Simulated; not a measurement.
# CH5B2I: a spread of methods and bases, part 2 of 2

Gaussian basis; the settings change from run to run. The steps go on from the part before.

### Step 7. wB97M-V/x2c-TZVPPall

This run has charge -1, multiplicity 2, a point charge of 1.00 e beside it, the search for lower states set to light.

Input file in.yaml:

```yaml
crystal:
  periodic: [false, false, false]
  atoms:
    - {symbol: B, position_ang: [-0.479316, 1.414752, -0.709335]}
    - {symbol: B, position_ang: [0.003193, -0.012626, -0.118895]}
    - {symbol: C, position_ang: [0.313037, -0.987996, 1.030591]}
    - {symbol: I, position_ang: [0.325649, -0.612093, -2.230336]}
    - {symbol: H, position_ang: [-1.625438, 1.598014, -1.005207]}
    - {symbol: H, position_ang: [0.309482, 2.293943, -0.907863]}
    - {symbol: H, position_ang: [0.025163, -0.593109, 2.006682]}
    - {symbol: H, position_ang: [-0.173658, -1.955115, 0.873841]}
    - {symbol: H, position_ang: [1.390391, -1.192070, 1.043523]}
basis:
  gaussian: {orbitals: x2c-TZVPPall, point_charges: [{charge: 1.00, position_ang: [6.380, 0.341, 0.218]}]}
total_charge: -1
magnetization: {spin_polarized: true, initial_magnetization: 1}
hamiltonian: {xc: {name: wB97M-V}}
scf: {lower_state_search: light}
```

Command:

```bash
$ dft run in.yaml --threads 2 --pin off --events-out ev --progress --plain --max-ram 4352MiB
```

The log of the run (excerpt; [...] marks lines left out):

```text
Functional definition: wB97M-V
  name "wB97M-V"
  cite "Mardirossian & Head-Gordon, J. Chem. Phys. 144, 214110 (2016) doi:10.1063/1.4952647"
  cite "Becke, J. Chem. Phys. 107, 8554 (1997) doi:10.1063/1.475007"
  cite "Vydrov & Van Voorhis, J. Chem. Phys. 133, 244103 (2010) doi:10.1063/1.3521275"
  # Of w^i u^j: cxij and so on, Table III.
[...]
  gx(w, u) = 1 - cx + cx01*u + cx10*w
  gss(w, u) = css00 + css04*u^4 + css10*w + css20*w^2 + css43*w^4*u^3
  gos(w, u) = cos00 + cos10*w + (cos20 + cos21*u)*w^2 + (cos60 + cos61*u)*w^6
[...]
      + integral(e_c_pw_mod_opposite_spin*gos(b97_w_opposite, b97_u_opposite)) + vv10(b, c)
1371 factors; their error is unknown
309 factors; integrals over basis functions are off by at most 1.0e-5 eV
[...]
mean field -196090.67443538 eV, -7206.1993704672 hartree, gradient 1.6e-5 eV, S^2 0.753400; 2 other end points of the search recorded, 0 dependent functions left out
reference -196090.67448587 eV, -7206.1993723226 hartree; 38, 37 occupied and 185, 186 virtual orbitals, 1371 factors
Total energy: -196090.67448587 eV, -7206.1993723226 hartree
Relativity: scalar
```

It took 46 s on 2 threads of Intel Xeon 6975P-C, shared host; peak memory 1.6 GiB.

⟨S²⟩ 0.753.

### Step 8. RPBE/ANO-RCC-VTZP

Set apart from the defaults: atoms shaken by 0.15 Å, a point charge of 2.00 e beside it, D3(BJ) with three-body dispersion.

Input file in.yaml:

```yaml
crystal:
  periodic: [false, false, false]
  atoms:
    - {symbol: B, position_ang: [-0.628383, 1.530033, -0.739907]}
    - {symbol: B, position_ang: [0.055226, -0.269752, 0.039257]}
    - {symbol: C, position_ang: [0.388210, -0.856479, 0.804911]}
    - {symbol: I, position_ang: [0.394008, -0.701935, -2.265867]}
    - {symbol: H, position_ang: [-1.730298, 1.530504, -0.934936]}
    - {symbol: H, position_ang: [0.300243, 1.991056, -0.986362]}
    - {symbol: H, position_ang: [-0.030373, -0.298515, 1.937254]}
    - {symbol: H, position_ang: [-0.016017, -1.746547, 0.976992]}
    - {symbol: H, position_ang: [1.372060, -1.226562, 0.886476]}
basis:
  gaussian: {orbitals: ANO-RCC-VTZP, point_charges: [{charge: 2.00, position_ang: [5.207, 0.649, -0.817]}]}
hamiltonian: {xc: {name: RPBE}, dispersion: d3bjatm}
output: {forces: true}
```

Same command.

The log of the run (excerpt; [...] marks lines left out):

```text
Functional definition: RPBE
  name "RPBE"
  cite "Hammer, Hansen & Nørskov, Phys. Rev. B 59, 7413 (1999) doi:10.1103/PhysRevB.59.7413"
  cite "Perdew, Burke & Ernzerhof, Phys. Rev. Lett. 77, 3865 (1996) doi:10.1103/PhysRevLett.77.3865"
[...]
1648 factors; their error is unknown
[...]
mean field -196086.52613493 eV, -7206.0469232374 hartree, gradient 3.2e-5 eV, S^2 0.000000; 0 other end points of the search recorded, 0 dependent functions left out
[...]
reference -196086.52621521 eV, -7206.0469261876 hartree; 37, 37 occupied and 191, 191 virtual orbitals, 1648 factors
Total energy: -196087.70310355 eV, -7206.0901760364 hartree
Relativity: scalar
Atom 0 at    -0.628383     1.530033    -0.739907 Å, force    -0.349957    -5.537966     2.128515 eV/Å
Atom 1 at     0.055226    -0.269752     0.039257 Å, force   -18.978674    34.795344   -43.209923 eV/Å
Atom 2 at     0.388210    -0.856479     0.804911 Å, force    17.230364   -26.736016    43.562792 eV/Å
Atom 3 at     0.394008    -0.701935    -2.265867 Å, force     0.284074     0.148145     0.288460 eV/Å
Atom 4 at    -1.730298     1.530504    -0.934936 Å, force    -1.904764     0.534922    -0.532050 eV/Å
Atom 5 at     0.300243     1.991056    -0.986362 Å, force     3.252375     2.679857    -1.040706 eV/Å
Atom 6 at    -0.030373    -0.298515     1.937254 Å, force     1.530431    -1.373987    -2.025178 eV/Å
Atom 7 at    -0.016017    -1.746547     0.976992 Å, force    -2.387880    -4.335715     0.533913 eV/Å
Atom 8 at     1.372060    -1.226562     0.886476 Å, force     1.595598    -0.158044     0.499107 eV/Å
Dipole moment:    -0.484239    -0.319051     0.872843 e Å
```

Run time: 7.5 s. Hardware: 2 threads of Intel Xeon 6975P-C, shared host; peak memory 0.45 GiB.

Largest force 58.634 eV/Å, dipole 5.03 D.

### Step 9. r2SCAN0/def2-SVPD

Set apart from the defaults: atoms shaken by 0.08 Å, density fitting with def2-universal-jkfit.

Input file in.yaml:

```yaml
crystal:
  periodic: [false, false, false]
  atoms:
    - {symbol: B, position_ang: [-0.399630, 1.493335, -0.745213]}
    - {symbol: B, position_ang: [0.015518, 0.124290, -0.104310]}
    - {symbol: C, position_ang: [0.364560, -0.934430, 1.009390]}
    - {symbol: I, position_ang: [0.227594, -0.644590, -2.297416]}
    - {symbol: H, position_ang: [-1.611679, 1.768545, -1.173825]}
    - {symbol: H, position_ang: [0.238267, 2.123537, -0.967067]}
    - {symbol: H, position_ang: [0.012314, -0.582662, 1.905878]}
    - {symbol: H, position_ang: [-0.150427, -1.978457, 0.914823]}
    - {symbol: H, position_ang: [1.476791, -1.037948, 1.107724]}
basis:
  gaussian: {orbitals: def2-SVPD, fitting: {mean_field: def2-universal-jkfit}}
hamiltonian: {xc: {name: r2SCAN0}}
```

Same command.

The log of the run (excerpt; [...] marks lines left out):

```text
Functional definition: r2SCAN0
  name "r2SCAN0"
  cite "Bursch, Neugebauer, Ehlert & Grimme, J. Chem. Phys. 156, 134105 (2022) doi:10.1063/5.0086040"
  cite "Furness, Kaplan, Ning, Perdew & Sun, J. Phys. Chem. Lett. 11, 8208 (2020) doi:10.1021/acs.jpclett.0c02405"
  cite "Furness, Kaplan, Ning, Perdew & Sun, J. Phys. Chem. Lett. 11, 9248 (2020) doi:10.1021/acs.jpclett.0c03077"
  parent r2scan
[...]
533 factors; integrals over basis functions are off by at most 3.3e-1 eV
[...]
mean field -10568.68982294 eV, -388.3921872777 hartree, gradient 2.4e-5 eV, S^2 0.000000; 0 other end points of the search recorded, 0 dependent functions left out
reference -10568.68984390 eV, -388.3921880479 hartree; 23, 23 occupied and 112, 112 virtual orbitals, 533 factors
Total energy: -10568.68984390 eV, -388.3921880479 hartree
```

Run time: 1.9 s. Hardware: 2 threads of Intel Xeon 6975P-C, shared host.

### Step 10. PBE0-DH/STO-3G

This run has unrestricted orbitals.

Input file in.yaml:

```yaml
crystal:
  periodic: [false, false, false]
  atoms:
    - {symbol: B, position_ang: [-0.479316, 1.414752, -0.709335]}
    - {symbol: B, position_ang: [0.003193, -0.012626, -0.118895]}
    - {symbol: C, position_ang: [0.313037, -0.987996, 1.030591]}
    - {symbol: I, position_ang: [0.325649, -0.612093, -2.230336]}
    - {symbol: H, position_ang: [-1.625438, 1.598014, -1.005207]}
    - {symbol: H, position_ang: [0.309482, 2.293943, -0.907863]}
    - {symbol: H, position_ang: [0.025163, -0.593109, 2.006682]}
    - {symbol: H, position_ang: [-0.173658, -1.955115, 0.873841]}
    - {symbol: H, position_ang: [1.390391, -1.192070, 1.043523]}
basis:
  gaussian: {orbitals: STO-3G}
magnetization: {spin_polarized: true, initial_magnetization: 0}
hamiltonian: {xc: {name: PBE0-DH}}
output: {forces: true}
```

The command is unchanged.

The log of the run (excerpt; [...] marks lines left out):

```text
Functional definition: PBE0-DH
  name "PBE0-DH"
  cite "Brémond & Adamo, J. Chem. Phys. 135, 024106 (2011) doi:10.1063/1.3604569"
  cite "Perdew, Burke & Ernzerhof, Phys. Rev. Lett. 77, 3865 (1996) doi:10.1103/PhysRevLett.77.3865"
[...]
558 factors; integrals over basis functions are off by at most 1.1e-4 eV
[...]
mean field -188904.35898612 eV, -6942.1071487666 hartree, gradient 5.4e-6 eV, S^2 0.000000; 0 other end points of the search recorded, 0 dependent functions left out
21 core orbitals not correlated: weight in the atoms' cores, before any rotation towards them, 1.000 or more for the frozen orbitals, at most 0.000 for the correlated occupied ones
reference -188904.35899736 eV, -6942.1071491797 hartree; 16, 16 occupied and 10, 10 virtual orbitals, 558 factors
second order -4.64372035 eV of doubles, -0.00000000 eV of singles
[...]
Total energy: -188904.93946241 eV, -6942.1284808766 hartree
Atom 0 at    -0.479316     1.414752    -0.709335 Å, force    -0.071784     0.233952    -0.220291 eV/Å
Atom 1 at     0.003193    -0.012626    -0.118895 Å, force    -0.134714     0.452308    -1.228396 eV/Å
Atom 2 at     0.313037    -0.987996     1.030591 Å, force     0.144124    -0.176876     0.302144 eV/Å
Atom 3 at     0.325649    -0.612093    -2.230336 Å, force    -0.146343     0.325879     0.564395 eV/Å
Atom 4 at    -1.625438     1.598014    -1.005207 Å, force     0.865812    -0.128148     0.225331 eV/Å
Atom 5 at     0.309482     2.293943    -0.907863 Å, force    -0.600994    -0.656132     0.149566 eV/Å
Atom 6 at     0.025163    -0.593109     2.006682 Å, force    -0.011090    -0.037329     0.068672 eV/Å
Atom 7 at    -0.173658    -1.955115     0.873841 Å, force    -0.085735    -0.033594     0.058822 eV/Å
Atom 8 at     1.390391    -1.192070     1.043523 Å, force     0.040725     0.019941     0.079756 eV/Å
Dipole moment:     0.069577    -0.213211     0.337190 e Å
```

Wall time 2.1 s (2 threads of Intel Xeon 6975P-C, shared host).

Largest force 1.316 eV/Å, dipole 1.95 D, ⟨S²⟩ 0.000.

### Step 11. All runs side by side

```csv
level,charge,multiplicity,geometry,functions,energy (eV),time
LC-wPBE/def2-mTZVPP,0,1,relaxed,118,-10569.197,1.2 s
BHLYP/x2c-TZVPPall,0,1,relaxed,223,-196096.606,3.2 s
CCSDT/STO-3G,0,1,relaxed,47,-188845.101,1.8 s
BHLYP/def2-TZVPD,1,2,shaken,215,-10556.251,30 s
PBE0/def2-TZVP,1,2,shaken,173,-10552.140,6 s
wB97M-V/x2c-TZVPPall,-1,2,"relaxed, point charge",223,-196090.674,46 s
RPBE/ANO-RCC-VTZP,0,1,"shaken, point charge",228,-196087.703,7.5 s
r2SCAN0/def2-SVPD,0,1,shaken,135,-10568.690,1.9 s
PBE0-DH/STO-3G,0,1,relaxed,47,-188904.939,2.1 s
```

### Step 12. Outcome

This closing draws on all 2 parts.

```
                                         quantity                       value
                                             runs                           9
                                         quickest  LC-wPBE/def2-mTZVPP, 1.2 s
                                          slowest  wB97M-V/x2c-TZVPPall, 46 s
spread of total energies, same state and geometry                 185527.4 eV
                  dipole, same state and geometry              1.95 to 2.00 D
```

In words: wB97M-V/x2c-TZVPPall took 36 times as long as LC-wPBE/def2-mTZVPP. The jobs differ in tasks and options as well as level. The totals spread over 185527 eV; they can't be compared across methods or bases. Some of these runs are scalar-relativistic and others not, which shifts the totals of all-electron atoms past neon by eV; core potentials, where a basis has them, take the core out of the total altogether. At the PBE0-D4/def2-TZVP geometry and in the same state, runs without warnings or point charges leave forces up to 1.32 eV/Å (PBE0-DH/STO-3G).
